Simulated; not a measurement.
# Cu(PH3)Cl (ClCuH₃P): single points with varied inputs

How do the results and run time of Cu(PH3)Cl (ClCuH₃P) respond when the settings are drawn wide?

Computed with an electronic-structure code, Gaussian basis. Level: the settings change from run to run.

## Step 1: The geometry

The structure was relaxed beforehand with PBE-D4 in a triple-zeta def2 set.

6 atoms, charge 0, spin multiplicity 1.

Atoms are counted from 1 here; the program's logs count them from 0.

Bond lengths: Cu1–P2 2.141 Å, Cu1–Cl6 2.088 Å, P2–H3 1.421 Å, P2–H4 1.421 Å, P2–H5 1.421 Å. Angles: P2–Cu1–Cl6 179.9°, Cu1–P2–H3 119.5°, Cu1–P2–H4 119.6°, Cu1–P2–H5 119.5°, H3–P2–H4 97.8°, H3–P2–H5 97.8°, H4–P2–H5 97.8°.

## Step 2: B3LYP5/aug-cc-pVDZ

Set apart from the defaults: charge -1, multiplicity 2, restricted open-shell orbitals, atoms shaken by 0.03 Å, the search for lower states set to light.

Input file in.yaml:

```yaml
crystal:
  periodic: [false, false, false]
  atoms:
    - {symbol: Cu, position_ang: [-0.030281, 0.021796, -1.370025]}
    - {symbol: P, position_ang: [0.029837, -0.023893, 0.661955]}
    - {symbol: H, position_ang: [-1.260713, -0.231001, 1.424827]}
    - {symbol: H, position_ang: [0.376090, 1.145560, 1.403828]}
    - {symbol: H, position_ang: [0.839530, -0.977694, 1.399699]}
    - {symbol: Cl, position_ang: [0.047832, 0.017390, -3.547281]}
basis:
  gaussian: {orbitals: aug-cc-pVDZ}
total_charge: -1
magnetization: {spin_polarized: false, initial_magnetization: 1}
hamiltonian: {xc: {name: B3LYP5}}
scf: {lower_state_search: light}
output: {forces: true}
```

Run with:

```
> dft run in.yaml --threads 4 --pin off --events-out ev --progress --plain --max-ram 3916MiB
```

The program printed (excerpt; [...] marks lines left out):

```text
Functional definition: B3LYP5
  name "B3LYP5"
  cite "Stephens, Devlin, Chabalowski & Frisch, J. Phys. Chem. 98, 11623 (1994) doi:10.1021/j100096a001"
  cite "Becke, Phys. Rev. A 38, 3098 (1988) doi:10.1103/PhysRevA.38.3098"
  cite "Lee, Yang & Parr, Phys. Rev. B 37, 785 (1988) doi:10.1103/PhysRevB.37.785"
  cite "Vosko, Wilk & Nusair, Can. J. Phys. 58, 1200 (1980) doi:10.1139/p80-159"
[...]
1436 factors; integrals over basis functions are off by at most 8.2e-4 eV
[...]
mean field -66500.17606217 eV, -2443.8363948463 hartree, gradient 1.2e-5 eV, S^2 0.750000; 12 other end points of the search recorded, 0 dependent functions left out
[...]
reference -66500.17627698 eV, -2443.8364027405 hartree; 33, 32 occupied and 107, 108 virtual orbitals, 1436 factors
Total energy: -66500.17627698 eV, -2443.8364027405 hartree
Atom 0 at    -0.030281     0.021796    -1.370025 Å, force     0.149814     0.137356    -2.501262 eV/Å
Atom 1 at     0.029837    -0.023893     0.661955 Å, force    -1.004657    -0.249038     3.181637 eV/Å
Atom 2 at    -1.260713    -0.231001     1.424827 Å, force     0.630341     0.009031    -0.520776 eV/Å
Atom 3 at     0.376090     1.145560     1.403828 Å, force     0.212248     0.100847    -0.116854 eV/Å
Atom 4 at     0.839530    -0.977694     1.399699 Å, force     0.083074     0.034500    -0.111069 eV/Å
Atom 5 at     0.047832     0.017390    -3.547281 Å, force    -0.070820    -0.032696     0.068325 eV/Å
Dipole moment:    -0.000060    -0.035695    -0.708424 e Å
```

Run time: 15 s. Hardware: 4 threads of Arm Neoverse V2, shared host; peak memory 0.59 GiB.

Largest force 3.346 eV/Å.

## Step 3: BLYP/6-31G*

Set apart from the defaults: charge -1, multiplicity 2, atoms shaken by 0.08 Å.

Input file in.yaml:

```yaml
crystal:
  periodic: [false, false, false]
  atoms:
    - {symbol: Cu, position_ang: [-0.006845, -0.088907, -1.482698]}
    - {symbol: P, position_ang: [-0.108190, -0.078726, 0.648009]}
    - {symbol: H, position_ang: [-1.219340, -0.289552, 1.334449]}
    - {symbol: H, position_ang: [0.477754, 1.121539, 1.432767]}
    - {symbol: H, position_ang: [0.707862, -0.967596, 1.370730]}
    - {symbol: Cl, position_ang: [-0.043425, -0.138730, -3.486548]}
basis:
  gaussian: {orbitals: "6-31G*"}
total_charge: -1
magnetization: {spin_polarized: true, initial_magnetization: 1}
hamiltonian: {xc: {name: BLYP}}
scf: {omitted_lower_state_checks: [starts]}
```

Launched as before.

The program printed (excerpt; [...] marks lines left out):

```text
Functional definition: BLYP
  name "BLYP"
  cite "Becke, Phys. Rev. A 38, 3098 (1988) doi:10.1103/PhysRevA.38.3098"
  cite "Lee, Yang & Parr, Phys. Rev. B 37, 785 (1988) doi:10.1103/PhysRevB.37.785"
[...]
939 factors; their error is unknown
[...]
mean field -66494.23114982 eV, -2443.6179233471 hartree, gradient 7.8e-6 eV, S^2 0.751789; 0 other end points of the search recorded, 0 dependent functions left out
reference -66494.23148176 eV, -2443.6179355456 hartree; 33, 32 occupied and 47, 48 virtual orbitals, 939 factors
Total energy: -66494.23148176 eV, -2443.6179355456 hartree
Checks for a lower state left out: starts
```

Run time: 1.2 s. Hardware: 4 threads of Arm Neoverse V2, shared host.

⟨S²⟩ 0.752.

## Step 4: B2PLYP/def2-mTZVPP

Set apart from the defaults: a grid of angular degree 23, the search for lower states set to light.

Input file in.yaml:

```yaml
crystal:
  periodic: [false, false, false]
  atoms:
    - {symbol: Cu, position_ang: [-0.002837, 0.001410, -1.429586]}
    - {symbol: P, position_ang: [0.001295, 0.000395, 0.711179]}
    - {symbol: H, position_ang: [-1.212617, -0.228916, 1.414350]}
    - {symbol: H, position_ang: [0.412543, 1.166292, 1.412743]}
    - {symbol: H, position_ang: [0.808188, -0.938786, 1.409379]}
    - {symbol: Cl, position_ang: [-0.006563, -0.000414, -3.518076]}
basis:
  gaussian: {orbitals: def2-mTZVPP, final_grid: {core_spheres: 8, valence_spheres: 7, degree: 23}}
hamiltonian: {xc: {name: B2PLYP}}
scf: {lower_state_search: light}
```

Launched as before.

The program printed (excerpt; [...] marks lines left out):

```text
Functional definition: B2PLYP
  name "B2PLYP"
  cite "Grimme, J. Chem. Phys. 124, 034108 (2006) doi:10.1063/1.2148954"
  cite "Becke, Phys. Rev. A 38, 3098 (1988) doi:10.1103/PhysRevA.38.3098"
  cite "Lee, Yang & Parr, Phys. Rev. B 37, 785 (1988) doi:10.1103/PhysRevB.37.785"
[...]
1008 factors; integrals over basis functions are off by at most 9.0e-4 eV
[...]
mean field -66481.13048704 eV, -2443.1364828698 hartree, gradient 3.8e-6 eV, S^2 0.000000; 0 other end points of the search recorded, 0 dependent functions left out
15 core orbitals not correlated: weight in the atoms' cores, before any rotation towards them, 1.000 or more for the frozen orbitals, at most 0.000 for the correlated occupied ones
reference -66481.13066069 eV, -2443.1364892516 hartree; 17, 17 occupied and 70, 70 virtual orbitals, 1008 factors
second order -29.20432998 eV of doubles, -0.00000000 eV of singles
Total energy: -66489.01582979 eV, -2443.4262638710 hartree
```

Wall time 0.9 s (4 threads of Arm Neoverse V2, shared host).

## Step 5: BLYP/def2-SVPD

Options: charge -1, multiplicity 2.

in.yaml, as its differences from that of step 4:

```diff
@@ -10,4 +10,5 @@
 basis:
-  gaussian: {orbitals: def2-mTZVPP, final_grid: {core_spheres: 8, valence_spheres: 7, degree: 23}}
-hamiltonian: {xc: {name: B2PLYP}}
-scf: {lower_state_search: light}
+  gaussian: {orbitals: def2-SVPD}
+total_charge: -1
+magnetization: {spin_polarized: true, initial_magnetization: 1}
+hamiltonian: {xc: {name: BLYP}}
```

Same command.

The program printed:

```text
Functional definition: BLYP
  name "BLYP"
  cite "Becke, Phys. Rev. A 38, 3098 (1988) doi:10.1103/PhysRevA.38.3098"
  cite "Lee, Yang & Parr, Phys. Rev. B 37, 785 (1988) doi:10.1103/PhysRevB.37.785"
  parameter beta = 0.0042
  parameter a = 0.04918
  parameter b = 0.132
  parameter c = 0.2533
  parameter d = 0.349
  exchange = b88_x(beta = beta)
  correlation = lyp_c(a = a, b = b, c = c, d = d)
1101 factors; their error is unknown
mean field evaluation 1: about -66395.7580 eV, gradient 2.0e2 eV
mean field evaluation 2: about -66132.9180 eV, gradient 1.9e2 eV
mean field evaluation 4: about -66461.2767 eV, gradient 6.5e1 eV
mean field evaluation 8: about -66491.0615 eV, gradient 1.7e1 eV
mean field evaluation 16: about -66491.9959 eV, gradient 5.6e-3 eV
mean field evaluation 32: about -66491.9959 eV, gradient 5.2e-6 eV
mean field -66491.99589645 eV, -2443.5357793008 hartree, gradient 5.2e-6 eV, S^2 0.750383; 7 other end points of the search recorded, 0 dependent functions left out
reference -66491.99622075 eV, -2443.5357912186 hartree; 33, 32 occupied and 76, 77 virtual orbitals, 1101 factors
Total energy: -66491.99622075 eV, -2443.5357912186 hartree
```

Run time: 4.1 s. Hardware: 4 threads of Arm Neoverse V2, shared host.

⟨S²⟩ 0.750.

## Step 6: The runs in one table

| level | charge | multiplicity | geometry | functions | energy (eV) | time |
| --- | --- | --- | --- | --- | --- | --- |
| B3LYP5/aug-cc-pVDZ | -1 | 2 | shaken | 140 | -66500.176 | 15 s |
| BLYP/6-31G* | -1 | 2 | shaken | 80 | -66494.231 | 1.2 s |
| B2PLYP/def2-mTZVPP | 0 | 1 | relaxed | 102 | -66489.016 | 0.9 s |
| BLYP/def2-SVPD | -1 | 2 | relaxed | 109 | -66491.996 | 4.1 s |

## Step 7: Outcome

| quantity | value |
| --- | --- |
| runs | 4 |
| quickest | B2PLYP/def2-mTZVPP, 0.9 s |
| slowest | B3LYP5/aug-cc-pVDZ, 15 s |

What this shows: The runs differ in state or geometry as well as level, so their energies can't be set against each other. Run time spans a factor of 17, from B2PLYP/def2-mTZVPP to B3LYP5/aug-cc-pVDZ. The jobs differ in tasks and options as well as level.
